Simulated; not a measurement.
# SrO: response to strain

SrO is deformed so: equal xx and yy strain of -3 %. What stress and forces result, by LAPW, PAW and all-electron datasets made for the crystal?

Program: an electronic-structure code. Level of theory: DFT PBE, scalar-relativistic. These are calculated values, not measurements.

### Step 1. The system as given

The structure is cubic, space group Fm-3m (No. 225). Conventional cell: a = 5.140 Å, b = 5.140 Å, c = 5.140 Å, α = 90.00°, β = 90.00°, γ = 90.00°. Around Sr (site symmetry m-3m) lie 6 O at 2.57 Å. Around O (site symmetry m-3m) lie 6 Sr at 2.57 Å.

Structure file:

```cif
data_structure
_symmetry_space_group_name_H-M 'P 1'
_symmetry_Int_Tables_number 1
_cell_length_a 3.6342
_cell_length_b 3.6342
_cell_length_c 3.6342
_cell_angle_alpha 60.000
_cell_angle_beta 60.000
_cell_angle_gamma 60.000
_cell_volume 33.94
loop_
_atom_site_label
_atom_site_type_symbol
_atom_site_fract_x
_atom_site_fract_y
_atom_site_fract_z
_atom_site_occupancy
Sr1 Sr 0.00000 0.00000 0.00000 1
O1 O 0.50000 0.50000 0.50000 1
```

Atoms are numbered in the order of the input: Sr1, O2.

### Step 2. After the deformation

Space group Fm-3m before, I4/mmm after.

### Step 3. Full-potential LAPW

input.yaml reads:

```yaml
crystal:
  lattice:
    - [0.0, 2.492706, 2.5698]
    - [2.492706, 0.0, 2.5698]
    - [2.492706, 2.492706, 0.0]
  atoms:
    - { symbol: Sr, position: [0.0, 0.0, 0.0] }
    - { symbol: O, position: [0.5, 0.5, 0.5] }
kpoints:
  mp_grid: { grid: [8, 8, 8] }
  band_path:
    path:
      - [0.0, 0.0, 0.0]
      - [0.0, 0.5, 0.5]
      - [0.25, 0.75, 0.5]
      - [0.0, 0.5, 0.0]
      - [0.0, 0.0, 0.0]
      - [0.5, 0.5, 0.0]
      - [0.3676125, 0.6323875, 0.0]
      - [-0.3676125, 0.3676125, 0.0]
      - [0.0, 0.0, 0.0]
    npoints: 5
scf:
  occupations: { method: fermi_dirac, width: 0.02 }
hamiltonian:
  xc: pbe
  pseudopotentials: { kind: all_electron, lapw: { basis_error: 0.00025 } }
output:
  forces: true
  stress: true
  eigenvalues: true
```

Launch:

```
$ dft run input.yaml --threads 1 --pin off --max-ram 3072MiB --backend cpu --events-out ev --progress --plain --runs-dir out
```

Standard output (excerpt; [...] marks lines left out):

```text
LAPW: plane waves up to 8.408 Å⁻¹, error target 2.5e-4 eV per atom; small_component_spin mean_spin; O in spheres of 1.204 Å, 6 of its electrons in bands, Dirac shells []; Sr in spheres of 1.289 Å, 28 of its electrons in bands, Dirac shells []
[...]
Pseudopotentials: kind: all_electron
Pseudopotential: Sr, LAPW, valence charge 28, Koelling and Harmon's equation, gaussian nucleus
Pseudopotential: O, LAPW, valence charge 6, Koelling and Harmon's equation, gaussian nucleus
Functional definition: PBE
[...]
Crystal: 2 atoms, lattice volume = 31.935 Å³
Basis set: ecut = 269.31824177319663 eV, 331 PW (Γ), exchange–correlation at level 2
Bands: 21, of which v1, the nominal top of the filled ones, is band 17 counted from 1 (16 counted from 0)
Symmetry: 16 space group operations
Space group: I4/mmm (ITA 139), of the structure as read, at distance tolerance 3.2e-5 Å
k-points: 59 of 512
[...]
SCF iter   1: F=—  HF=-88572.505013 eV  |F-HF|=—  |Δ(HF+E_count)|=         —  Δρ=7.70e-2  dr2=2.78e0  ethr=8.19e-3  ⟨swp⟩=2.0  Hψ=7698  notcnv=0
[...]
the basis was enlarged: its passes take 140.0 KiB over the memory plan, 1 of 1 planned eigensolver slots
[...]
SCF iter   8: F=-88570.358825 eV  HF=-88570.358825 eV  |F-HF|=2.59e-9  |Δ(HF+E_count)|=   5.90e-6  Δρ=5.64e-6  dr2=1.20e-8  ethr=1.01e-8  ⟨swp⟩=2.0  Hψ=3540  notcnv=0
[...]
NSCF: frozen V_eff on 41 k-points
SCF converged after 8 iterations
Free energy (F): -88570.358825 eV
[...]
E sigma→0 (E₀):  -88570.358825 eV
Fermi energy:    11.858979 eV
[...]
--- Forces (eV/Å), atoms counted from 1 ---
  atom   1  Sr     0.00000000     0.00000000     0.00000000
  atom   2  O      0.00000000     0.00000000     0.00000000
[...]
--- Stress (GPa, compression-positive) ---
       11.766071       0.000000       0.000000
        0.000000      11.766071       0.000000
        0.000000       0.000000       6.265737
  P = ⅓ Tr σ = 9.9326 GPa (99.326 kbar)
--- Band table (eV; the first three rows and the last of 59) ---
  k-point 0: bands = ["-314.1320", "-236.5068", "-236.4997", "-236.4997", "-108.4497", "-108.4497", "-108.4472", "-108.4445", "-108.4398", "-21.8829", "-4.9269", "-3.4584", "-3.4430", "-3.4430", "10.1265", "10.2517", "10.2517", "14.6560", "16.4461", "16.6955", "16.6955"]
[...]
```

It took 13 s on 1 thread of Intel Xeon Platinum 8488C (Sapphire Rapids), shared host; peak memory 0.38 GiB.

Result: pressure 9.93 GPa; gap 3.20 eV.

### Step 4. PAW with frozen cores

input.yaml reads:

```yaml
crystal:
  lattice:
    - [0.0, 2.492706, 2.5698]
    - [2.492706, 0.0, 2.5698]
    - [2.492706, 2.492706, 0.0]
  atoms:
    - { symbol: Sr, position: [0.0, 0.0, 0.0] }
    - { symbol: O, position: [0.5, 0.5, 0.5] }
kpoints:
  mp_grid: { grid: [8, 8, 8] }
scf:
  occupations: { method: fermi_dirac, width: 0.02 }
hamiltonian:
  xc: pbe
  pseudopotentials: { kind: paw }
output:
  forces: true
  stress: true
  eigenvalues: true
  efg: { contact_densities: true }
  write_density: true
  write_potential: true
  elf: true
  volumetric_format: npy
```

Launch:

```
$ dft run input.yaml --threads 1 --pin off --max-ram 3072MiB --backend cpu --events-out ev --progress --plain --runs-dir out
```

Standard output (excerpt; [...] marks lines left out):

```text
Sr: output.efg is read without spin–orbit coupling, which moves field gradients at and beside such atoms by some per cent and up to a factor of two; PAW files take it under magnetization.noncollinear and magnetization.spin_orbit
[...]
Pseudopotentials: kind: paw
Pseudopotential: Sr, paw, valence charge 10, recommended cutoff 420 eV (normal)
Pseudopotential: O, paw, valence charge 6, recommended cutoff 420 eV (normal)
[... 1 set-up line as earlier in the session ...]
[...]
Crystal: 2 atoms, lattice volume = 31.935 Å³
Basis set: ecut = 420 eV, 617 PW (Γ), exchange–correlation on 48×48×48 points (8 copies of the dense FFT grid, shifted against one another)
Bands: 12, of which v1, the nominal top of the filled ones, is band 8 counted from 1 (7 counted from 0)
[... 2 set-up lines as earlier in the session ...]
k-points: 59 of 512
[...]
Fermi energy:    10.295917 eV
[...]
--- Forces (eV/Å), atoms counted from 1 ---
  atom   1  Sr    -0.00000000     0.00000000    -0.00000000
  atom   2  O      0.00000000     0.00000000     0.00000000
[...]
--- Stress (GPa, compression-positive) ---
       11.757836       0.000000       0.000000
        0.000000      11.757836       0.000000
        0.000000       0.000000       6.265144
  P = ⅓ Tr σ = 9.9269 GPa (99.269 kbar)
--- PAW observables at the nuclei: V_zz in 10²¹ V/m², potentials from the cell's mean, atoms counted from 1 ---
  atom   1  Sr V_zz =    +3.377267   η = 0.0000   by run symmetry: allowed
            electrostatic potential = -5512.838828 V   contact ρ = 401067.848530 e/Å³
  atom   2  O  V_zz =    +1.067620   η = 0.0000   by run symmetry: allowed
            electrostatic potential = -626.948959 V   contact ρ = 2157.065038 e/Å³
--- Band table (eV; the first three rows and the last of 59) ---
  k-point 0: bands = ["-23.4450", "-6.4928", "-5.0213", "-5.0060", "-5.0060", "8.5625", "8.6878", "8.6878", "13.0915", "14.8841", "15.1331", "15.1331"]
[...]
```

Run time: 3.4 s. Hardware: 1 thread of Intel Xeon Platinum 8488C (Sapphire Rapids), shared host; peak memory 0.38 GiB.

This run gives: pressure 9.93 GPa; gap on the k mesh 3.20 eV; Vzz Sr1 3.38 (η = 0.00), O2 1.07 (η = 0.00) (10²¹ V/m²).

The fields are shown in the conventional cell of this run's space group, carried over from its grid by interpolation.

Density in a lattice plane of the grid's cell (edges 3.53 and 5.14 Å, at 0.000 of the third edge), which holds Sr and O.

Ten even steps from ' ' (0.03 e/Å³) to '@' (7.61 e/Å³):
```
::----::..              ..::----
----::..                  ..::--
......                      ....
                                
                                
                                
....                          ..
----..                      ..--
%%**--..                  ..--**
@@%%++::                  ::++%%
%%**--..                  ..--**
----..                      ..--
....                          ..
                                
                                
                                
......                      ....
----::..                  ..::--
::----::..              ..::----
..::--::..              ..::--::
```
Columns run along the first of these edges and rows up along the second, over one cell in 16 and 20 even steps from the bottom left corner. Atoms in the plane (fractional): Sr at (0.00, 0.00), O at (0.00, 0.50).

ELF in the same plane.

Ten even steps from ' ' (0.00) to '@' (0.85):
```
::==%%@@%%==..      ..==%%@@%%==
%%@@@@@@##--          --##@@@@@@
@@@@@@##==..          ..==##@@@@
**++==::..              ..::==++
......                      ....
======--::..          ..::--====
@@%%%%##++--..      ..--++##%%%%
@@@@@@%%##==..      ..==##%%@@@@
**##@@@@%%++::      ::++%%@@@@##
::++%%@@%%++::      ::++%%@@%%++
**##@@@@%%++::      ::++%%@@@@##
@@@@@@%%##==..      ..==##%%@@@@
@@%%%%##++--..      ..--++##%%%%
======--::..          ..::--====
......                      ....
**++==::..              ..::==++
@@@@@@##==..          ..==##@@@@
%%@@@@@@##--          --##@@@@@@
::==%%@@%%==..      ..==%%@@%%==
  ..##@@@@++..      ..++@@@@##..
```
Columns run along the first of these edges and rows up along the second, over one cell in 16 and 20 even steps from the bottom left corner. Atoms in the plane (fractional): Sr at (0.00, 0.00), O at (0.00, 0.50).

Both are smooth fields of the valence electrons: close to the nuclei they are not physical.

Maxima of ELF outside the ion cores: 0.83 in the shell around O, 0.6 Å from O.

### Step 5. Datasets made for this crystal

input.yaml, as its differences from that of step 4:

```diff
@@ -14,3 +14,3 @@
   xc: pbe
-  pseudopotentials: { kind: paw }
+  pseudopotentials: { kind: all_electron, datasets: crystal }
 output:
@@ -20,5 +20 @@
   efg: { contact_densities: true }
-  write_density: true
-  write_potential: true
-  elf: true
-  volumetric_format: npy
```

Launch:

```
$ dft run input.yaml --threads 1 --pin off --max-ram 3072MiB --backend cpu --events-out ev --progress --plain --runs-dir out
```

Standard output (excerpt; [...] marks lines left out):

```text
[...]
Sr: output.efg is read without spin–orbit coupling, which moves field gradients at and beside such atoms by some per cent and up to a factor of two; PAW files take it under magnetization.noncollinear and magnetization.spin_orbit
[...]
[... 1 set-up line as earlier in the session ...]
Pseudopotential: Sr, paw, valence charge 10, recommended cutoff 300 eV (normal), Koelling and Harmon's equation, gaussian nucleus
Pseudopotential: O, paw, valence charge 6, recommended cutoff 300 eV (normal), Koelling and Harmon's equation, gaussian nucleus
[... 1 set-up line as earlier in the session ...]
[...]
Crystal: 2 atoms, lattice volume = 31.935 Å³
Basis set: ecut = 300 eV, 363 PW (Γ), exchange–correlation on 48×48×40 points (8 copies of the dense FFT grid, shifted against one another)
Bands: 12, of which v1, the nominal top of the filled ones, is band 8 counted from 1 (7 counted from 0)
[... 1 set-up line as earlier in the session ...]
[...]
--- Forces (eV/Å), atoms counted from 1 ---
  atom   1  Sr    -0.00000000    -0.00000000     0.00000000
  atom   2  O      0.00000000     0.00000000     0.00000000
[...]
--- Stress (GPa, compression-positive) ---
       11.767717       0.000000       0.000000
        0.000000      11.767717       0.000000
        0.000000       0.000000       6.266991
  P = ⅓ Tr σ = 9.9341 GPa (99.341 kbar)
--- PAW observables at the nuclei: V_zz in 10²¹ V/m², potentials from the cell's mean, atoms counted from 1 ---
  atom   1  Sr V_zz =    +3.337613   η = 0.0000   by run symmetry: allowed
            electrostatic potential = -5512.734071 V   contact ρ = 401137.882100 e/Å³
  atom   2  O  V_zz =    +1.061400   η = 0.0000   by run symmetry: allowed
            electrostatic potential = -627.004586 V   contact ρ = 2157.586376 e/Å³
--- Band table (eV; the first three rows and the last of 59) ---
  k-point 0: bands = ["-21.8828", "-4.9269", "-3.4582", "-3.4429", "-3.4429", "10.1265", "10.2516", "10.2516", "14.6562", "16.4461"]
[...]
```

It took 7.1 s on 1 thread of Intel Xeon Platinum 8488C (Sapphire Rapids), shared host; peak memory 0.44 GiB.

Read from it: pressure 9.93 GPa; gap on the k mesh 3.20 eV; Vzz Sr1 3.34 (η = 0.00), O2 1.06 (η = 0.00) (10²¹ V/m²).

### Step 6. Side by side

Stress (GPa, compression positive):

```
          method     xx     yy    zz    yz    xz    xy
            LAPW  11.77  11.77  6.27  0.00  0.00  0.00
             PAW  11.76  11.76  6.27  0.00  0.00  0.00
crystal datasets  11.77  11.77  6.27  0.00  0.00  0.00
```

| method | pressure (GPa) | gap on the k mesh (eV) | Vzz Sr1 (10²¹ V/m²) | Vzz O2 (10²¹ V/m²) | SCF cycles, all passes |
| --- | --- | --- | --- | --- | --- |
| LAPW | 9.93 | 3.20 | – | – | 8 |
| PAW | 9.93 | 3.20 | 3.38 | 1.07 | 6 |
| crystal datasets | 9.93 | 3.20 | 3.34 | 1.06 | 10 |

### Step 7. What came out

| quantity | value |
| --- | --- |
| pressure | LAPW 9.93, PAW 9.93, crystal datasets 9.93 GPa |
| largest shear or deviatoric stress (LAPW) | 3.67 GPa |

**Reading.** The largest part of the stress beyond the pressure is 3.67 GPa in size, in the zz component; the atoms are carried along and not relaxed. No run of the undeformed cell stands beside it, so the pressure holds what the given cell had before the change. PAW: stress within 0.01 GPa of LAPW. Crystal datasets: stress within 0.01 GPa of LAPW.
